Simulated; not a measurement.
# CrBr2: where the electrons are, part 3 of 4

Aim: see in CrBr2 how the density differs from that of free atoms, which states sit where, where an added electron goes, how the functional moves the density, where a hole goes and how the density follows a moved atom. The geometry is as listed and is not relaxed.

DFT LDA, scalar-relativistic, plane waves, PAW. Earlier steps stand in the parts before.

**6. The same cell with r2SCAN**

Contents of input.yaml:

```yaml
crystal:
  lattice:
    - [0.0, -3.66211, 0.0]
    - [-3.744669, 1.831055, 0.0]
    - [0.726847, 0.0, -6.465946]
  atoms:
    - { symbol: Cr, position: [0.0, 0.0, 0.0], spin: 3.49 }
    - { symbol: Br, position: [0.354226, 0.708452, 0.766772], spin: -0.01 }
    - { symbol: Br, position: [0.645774, 0.291548, 0.233228], spin: -0.01 }
magnetization:
  spin_polarized: true
basis:
  ecutwfc: 500
  fft_grid_basis: typed
kpoints:
  mp_grid: { grid: [8, 8, 6] }
hamiltonian:
  xc: r2scan
  pseudopotentials: { kind: paw }
scf:
  occupations: { method: gaussian, width: 0.05 }
output:
  forces: true
  stress: true
  eigenvalues: true
  bader: true
  write_density: true
  volumetric_format: npy
  populations: true
```

The run is started by

```
> dft run input.yaml --threads 2 --pin off --max-ram 4096MiB --backend cpu --events-out ev --progress --plain --runs-dir out
```

What it wrote:

```text
Warning: RAYON_NUM_THREADS=2 ignored (pool sized by the plan → 2); use --threads N
Engine: dft, aarch64-unknown-linux-gnu
Pseudopotentials: kind: paw
Pseudopotential: Cr, paw, valence charge 14, recommended cutoff 500 eV (meta_gga), Cr.paw
Pseudopotential: Br, paw, valence charge 7, recommended cutoff 500 eV (meta_gga), Br.paw
Functional definition: r2SCAN
  parameter k0 = 0.174
  parameter k1 = 0.065
  parameter a1 = 4.9479
  exchange = r2scan_x(k0 = k0, k1 = k1, a1 = a1)
  correlation = r2scan_c
Crystal: 3 atoms, lattice volume = 88.670 Å³
Basis set: ecut = 500 eV, 2259 PW (Γ), exchange–correlation on 108×128×192 points (64 copies of the dense FFT grid, shifted against one another)
Bands: 20, of which v1, the nominal top of the filled ones, is band 14 counted from 1 (13 counted from 0)
Symmetry: 4 space group operations
Space group: C2/m (ITA 12), of the structure as read, at distance tolerance 4.5e-5 Å
Magnetic group: BNS 12.58 (UNI 65), of the structure as read, at distance tolerance 4.5e-5 Å
k-points: 114 of 384
Non-local potential: Cr, projectors of the file, l = 0: 3, l = 1: 2, l = 2: 3, l = 3: 1
Non-local potential: Br, projectors of the file, l = 0: 2, l = 1: 2, l = 2: 2
PAW form: soft (Blöchl's): semilocal exchange-correlation on the pseudo side does not see the compensation charge
PAW frozen core: Cr, regenerated for the run's functional (the file was generated under x = pbe(κ = 0.804, μ = 0.2195149727645171), c = pbe(β = 0.06672455060314922))
PAW frozen core: Br, regenerated for the run's functional (the file was generated under x = pbe(κ = 0.804, μ = 0.2195149727645171), c = pbe(β = 0.06672455060314922))
PAW one-centre angular grid: Cr, 590 points (default); XC on 160 Gauss nodes
PAW one-centre angular grid: Br, 302 points (default); XC on 160 Gauss nodes
Initial density: superposition of atomic densities (chi_scale 0.1, normalization cell, long waves kept (reshape's long-wave potential 0.18 eV rms))
Starting moments: Σ|m| = 3.51 μB on 3 of 3 sites
Initial wavefunctions: pseudopotential atomic-orbital guess
Functional: x = r2scan, c = r2scan; τ floored in thin density (d = 2e-4 eV/Å³)
SCF iter   1: F=—  HF=-8971.910865 eV  |F-HF|=—  |Δ(HF+E_count)|=         —  Δρ=6.83e-2 (↑6.83e-2 ↓1.76e-2)  dr2=6.90e0  dr2_τ=4.96e-2  dr2_m=1.16e0  M=4.000 μB ∫|m|=4.242 μB  β_m=1.00  ethr=3.10e-3  ⟨swp⟩=6.2  Hψ=23009  notcnv=0
Mixer restart at iter 1: flushing history
preconditioner: auto → Resta (q_TF=auto, 2.251 Å⁻¹)  ε∞=4.7  [insulator: Δε(μ)=0.357 eV  Ē_g=9.162 eV  σ=0.050 eV  W_gap=1.00  n_scr=22 (ndim 8)  ℏωp=17.6 eV  f_vac=0.077  D(μ)=0.00/eV (n_scr^D=0)  ε∞_Penn≈4.7]
spin=Collinear: Resta preconditioning applied to the charge; magnetization (m = ρ↑ − ρ↓) channel mixes plain (no charge-response kernel on spin).
SCF iter   2: F=—  HF=-8970.786951 eV  |F-HF|=—  |Δ(HF+E_count)|=    1.12e0  Δρ=1.55e-2 (↑1.24e-2 ↓1.55e-2)  dr2=1.47e0  dr2_τ=6.09e-3  dr2_m=2.61e-2  M=4.000 μB ∫|m|=4.205 μB  β_m=1.00  ethr=3.10e-3  ⟨swp⟩=3.0  Hψ=11342  notcnv=0  defer=310  κ⁻¹=1.0e0(r=1)
SCF iter   3: F=—  HF=-8970.890012 eV  |F-HF|=—  |Δ(HF+E_count)|=   1.03e-1  Δρ=7.78e-3 (↑7.78e-3 ↓7.30e-3)  dr2=2.77e-1  dr2_τ=2.10e-3  dr2_m=8.97e-4  M=4.000 μB ∫|m|=4.185 μB  β_m=1.00  ethr=3.10e-3  ⟨swp⟩=2.5  Hψ=7009  notcnv=0  defer=310  κ⁻¹=8.5e-2(r=2)
SCF iter   4: F=—  HF=-8971.186206 eV  |F-HF|=—  |Δ(HF+E_count)|=         —  Δρ=6.58e-3 (↑4.21e-3 ↓6.58e-3)  dr2=7.78e-2  dr2_τ=1.31e-3  dr2_m=3.53e-3  M=4.000 μB ∫|m|=4.225 μB  β_m=1.00  ethr=9.89e-4  ⟨swp⟩=2.5  Hψ=7702  notcnv=0  defer=310
Mixer restart at iter 4: flushing history
SCF iter   5: F=—  HF=-8971.294992 eV  |F-HF|=—  |Δ(HF+E_count)|=   1.09e-1  Δρ=4.21e-3 (↑3.65e-3 ↓4.21e-3)  dr2=4.49e-2  dr2_τ=5.18e-4  dr2_m=3.33e-4  M=4.000 μB ∫|m|=4.233 μB  β_m=1.00  ethr=2.78e-4  ⟨swp⟩=2.0  Hψ=6088  notcnv=0  defer=310  κ⁻¹=1.0e0(r=1)
SCF iter   6: F=—  HF=-8971.429865 eV  |F-HF|=—  |Δ(HF+E_count)|=   1.35e-1  Δρ=2.18e-3 (↑2.18e-3 ↓1.60e-3)  dr2=1.44e-2  dr2_τ=8.34e-5  dr2_m=1.03e-4  M=4.000 μB ∫|m|=4.229 μB  β_m=1.00  ethr=1.61e-4  ⟨swp⟩=2.1  Hψ=9164  notcnv=0  defer=310  κ⁻¹=2.5e-2(r=2)
SCF iter   7: F=—  HF=-8971.451028 eV  |F-HF|=—  |Δ(HF+E_count)|=   2.12e-2  Δρ=9.57e-4 (↑7.67e-4 ↓9.57e-4)  dr2=4.30e-3  dr2_τ=2.46e-5  dr2_m=4.83e-5  M=4.000 μB ∫|m|=4.212 μB  β_m=1.00  ethr=5.13e-5  ⟨swp⟩=2.4  Hψ=8187  notcnv=0  defer=310  κ⁻¹=7.4e-3(r=3)
SCF iter   8: F=—  HF=-8971.449486 eV  |F-HF|=—  |Δ(HF+E_count)|=   1.54e-3  Δρ=4.46e-4 (↑4.46e-4 ↓2.61e-4)  dr2=3.15e-4  dr2_τ=8.68e-6  dr2_m=1.89e-5  M=4.000 μB ∫|m|=4.212 μB  β_m=1.00  ethr=1.54e-5  ⟨swp⟩=2.1  Hψ=7257  notcnv=0  defer=310  κ⁻¹=8.5e-4(r=4)
SCF iter   9: F=—  HF=-8971.450114 eV  |F-HF|=—  |Δ(HF+E_count)|=   6.28e-4  Δρ=2.83e-4 (↑2.83e-4 ↓2.43e-4)  dr2=1.77e-4  dr2_τ=4.64e-6  dr2_m=1.82e-6  M=4.000 μB ∫|m|=4.215 μB  β_m=1.00  ethr=1.13e-6  ⟨swp⟩=2.0  Hψ=6394  notcnv=0  defer=308  κ⁻¹=3.8e-4(r=5)
SCF iter  10: F=—  HF=-8971.450654 eV  |F-HF|=—  |Δ(HF+E_count)|=   5.40e-4  Δρ=7.19e-5 (↑7.06e-5 ↓7.19e-5)  dr2=1.74e-5  dr2_τ=2.17e-7  dr2_m=1.79e-7  M=4.000 μB ∫|m|=4.218 μB  β_m=1.00  ethr=6.31e-7  ⟨swp⟩=2.6  Hψ=7089  notcnv=0  defer=308  κ⁻¹=6.5e-5(r=6)
SCF iter  11: F=—  HF=-8971.450704 eV  |F-HF|=—  |Δ(HF+E_count)|=   4.99e-5  Δρ=4.54e-5 (↑4.54e-5 ↓4.43e-5)  dr2=6.61e-6  dr2_τ=9.30e-8  dr2_m=3.28e-8  M=4.000 μB ∫|m|=4.218 μB  β_m=1.00  ethr=6.23e-8  ⟨swp⟩=2.1  Hψ=6361  notcnv=0  defer=308  κ⁻¹=2.7e-5(r=7)
SCF iter  12: F=—  HF=-8971.450717 eV  |F-HF|=—  |Δ(HF+E_count)|=   1.30e-5  Δρ=1.99e-5 (↑1.94e-5 ↓1.99e-5)  dr2=1.12e-6  dr2_τ=1.95e-8  dr2_m=8.53e-8  M=4.000 μB ∫|m|=4.218 μB  β_m=1.00  ethr=2.36e-8  ⟨swp⟩=2.0  Hψ=6918  notcnv=0  defer=308  κ⁻¹=6.4e-6(r=8)
SCF iter  13: F=—  HF=-8971.450718 eV  |F-HF|=—  |Δ(HF+E_count)|=   1.20e-6  Δρ=1.08e-5 (↑9.96e-6 ↓1.08e-5)  dr2=2.79e-7  dr2_τ=5.29e-9  dr2_m=1.47e-8  M=4.000 μB ∫|m|=4.218 μB  β_m=1.00  ethr=3.99e-9  ⟨swp⟩=2.0  Hψ=7665  notcnv=0  defer=308  κ⁻¹=3.3e-6(r=8)
SCF iter  14: F=—  HF=-8971.450719 eV  |F-HF|=—  |Δ(HF+E_count)|=   1.63e-7  Δρ=5.34e-6 (↑5.23e-6 ↓5.34e-6)  dr2=7.95e-8  dr2_τ=2.89e-9  dr2_m=5.12e-10  M=4.000 μB ∫|m|=4.218 μB  β_m=1.00  ethr=9.97e-10  ⟨swp⟩=2.1  Hψ=7111  notcnv=0  defer=308  κ⁻¹=2.4e-6(r=8)
SCF iter  15: F=-8971.450719 eV  HF=-8971.450719 eV  |F-HF|=1.53e-8  |Δ(HF+E_count)|=   2.68e-8  Δρ=3.42e-6 (↑3.42e-6 ↓2.26e-6)  dr2=1.96e-8  dr2_τ=4.68e-10  dr2_m=2.13e-9  M=4.000 μB ∫|m|=4.218 μB  ethr=2.84e-10  ⟨swp⟩=6.6  Hψ=19951  notcnv=0
SCF 1 converged in 15 iterations: F = -8971.450719 eV  dr2 = 1.96e-8
this state was not tested for a lower state beside it, because the mixer in use, unlike msr1, does not test its closes by its own steps (another_mixer; see scf.mixing.algorithm and scf.lower_state_search)
SCF converged after 15 iterations
Magnetization: 4.0000 μB (16.0000 up, 12.0000 down)
Absolute magnetization: 4.2148 μB (∫|ρ↑−ρ↓|, with the PAW one-centre terms)
Spin contamination: 0.0358 ħ² per cell (⟨S²⟩ above its minimum at these occupations)
Per-site moments (μB) at R_I (Å): [(3.569644963293952, 1.0498472339457958), (-0.020506850035213468, 1.0498472339457958), (-0.02050685003521387, 1.049847233945796)]
Free energy (F): -8971.450719 eV
Harris-Foulkes:  -8971.450719 eV  (|F-HF|=1.53e-8)
Internal energy: -8971.450719 eV  (E = F + TS)
E sigma→0 (E₀):  -8971.450719 eV
Fermi energy:    4.708015 eV
--- Per-component energies (eV) ---
  E_band       = -399.416154
  E_kinetic    = 608.802675
  E_local      = -3158.523989  (includes V_loc(G=0)·N_el)
  E_nonlocal   = 227.381480
  E_hartree    = 1300.818413
  E_xc         = -636.125970
  E_vxc        = -424.846279  (∫ρ·V_xc dr)
  E_paw        = -5749.878523  (= ΣΔE_a)
  E_vpaw       = -278.048296  (= ΣTr[D̂ρ^β])
  E_aug_tail   = 0.000224  (compensation charges beyond the density's cutoff)
  E_vtau       = 24.177115  (kinetic-family band-sum trace: ∫τ·v_τ [+ j·A + Jᵃ·Aᵃ] dr)
  E_ewald      = -1563.336315
  E_core_change = -0.588715  (= ΣΔE_core)
  E_smearing   = -0.000000  (= −TS)
  E_closure    = -0.000000  (closes the sum)
  Σ components = -8971.450719   (vs F -8971.450719, Δ=0.00e0)
--- Forces (eV/Å), atoms counted from 1 ---
  atom   1  Cr     0.00000000     0.00000000     0.00000000
  atom   2  Br    -0.00410133     0.00000000    -0.09752200
  atom   3  Br     0.00410133     0.00000000     0.09752200
  max |Σ_I F_I| component: 0.00e0 eV/Å
--- Stress (GPa, compression-positive) ---
       -0.792132       0.000000      -0.000376
        0.000000      -0.768599       0.000000
       -0.000381       0.000000      -0.554923
  P = ⅓ Tr σ = -0.7052 GPa (-7.052 kbar)
--- Band table (eV; the first three rows and the last of 228) ---
  k-point 0 ↑: bands = ["-71.3161", "-41.5540", "-41.5522", "-41.4848", "-12.0081", "-11.4007", "-1.2309", "0.5178", "0.5279", "1.8915", "1.9117", "1.9938", "2.3686", "2.9807", "3.1870", "4.0571", "5.7252", "7.4867", "8.6570", "11.4483"]
  k-point 1 ↑: bands = ["-71.3161", "-41.5540", "-41.5522", "-41.4848", "-11.9889", "-11.4249", "-1.1272", "0.5254", "0.5351", "1.7404", "1.8755", "1.8964", "2.4047", "2.9804", "3.1926", "4.0751", "5.7444", "7.7503", "8.6922", "11.4079"]
  k-point 2 ↑: bands = ["-71.3161", "-41.5540", "-41.5522", "-41.4848", "-11.9447", "-11.4789", "-0.8762", "0.5440", "0.5498", "1.2610", "1.8433", "1.8655", "2.4299", "2.9798", "3.1999", "4.1067", "5.7830", "8.3357", "8.7631", "11.2456"]
  k-point 113 ↓: bands = ["-66.5262", "-37.0959", "-37.0731", "-35.9433", "-11.4109", "-11.3018", "-0.9234", "-0.3778", "0.2435", "0.9089", "1.1447", "1.5656", "7.4674", "7.6859", "7.9772", "8.0202", "8.2626", "10.4473", "10.4569", "12.4715"]
--- Löwdin populations: 3 sites ---
  site symbol       q [e]    m [muB]
     0     Cr     13.1921     3.9767
     1     Br      7.3344    -0.0137
     2     Br      7.3344    -0.0137
  spilling = 0.004968 (of n_electrons = 28.000000)
--- Bader charges: 3 sites ---
  site symbol  charge [e]  shift [e]    m [muB]
     0     Cr      1.2441     0.0012     3.8613
     1     Br     -0.6220     0.0006     0.0693
     2     Br     -0.6221     0.0006     0.0693
  estimated error of the sums over rays = 1.7e-4 e
```

Run time: 1.7 min. Hardware: 2 threads of Arm Neoverse N1, shared host; peak memory 0.83 GiB.

Density with r2SCAN less that of the base run, valid outside the PAW spheres.

The difference in a lattice plane of the grid's cell (edges 3.66 and 6.51 Å, at 0.000 of the third edge), which holds Cr.

Ten even steps from '0' (-21.24 × 10⁻³ e/Å³) to '9' (67.99 × 10⁻³ e/Å³):
```
73110122210113
52001222221002
11012333332101
11122333332211
11222333332221
22222233322222
22222222222222
22222222222222
22222222222222
22222222222222
22222222222222
22222222222222
22222222222222
22222233322222
11222333332221
11122333332211
11012333332101
52001222221002
73110122210113
97630111110367
```
Columns run along the first of these edges and rows up along the second, over one cell in 14 and 20 even steps from the bottom left corner. Atoms in the plane (fractional): Cr at (0.00, 0.00).

How does the change of level move the electrons?

- r2SCAN has more density at the edge of the Br core regions (up to 0.02 e/Å³) and less at the edge of the Cr core regions (by 0.03 e/Å³).
- Bader charges are Cr +1.09 and Br −0.55 e with LDA and Cr +1.24 and Br −0.62 e with r2SCAN.
- The gap on the mesh is 0.26 eV with LDA and 1.07 eV with r2SCAN.
- The integrated |spin density| goes from 4.2 to 4.2 μB a cell.

[end of part 3 of 4]
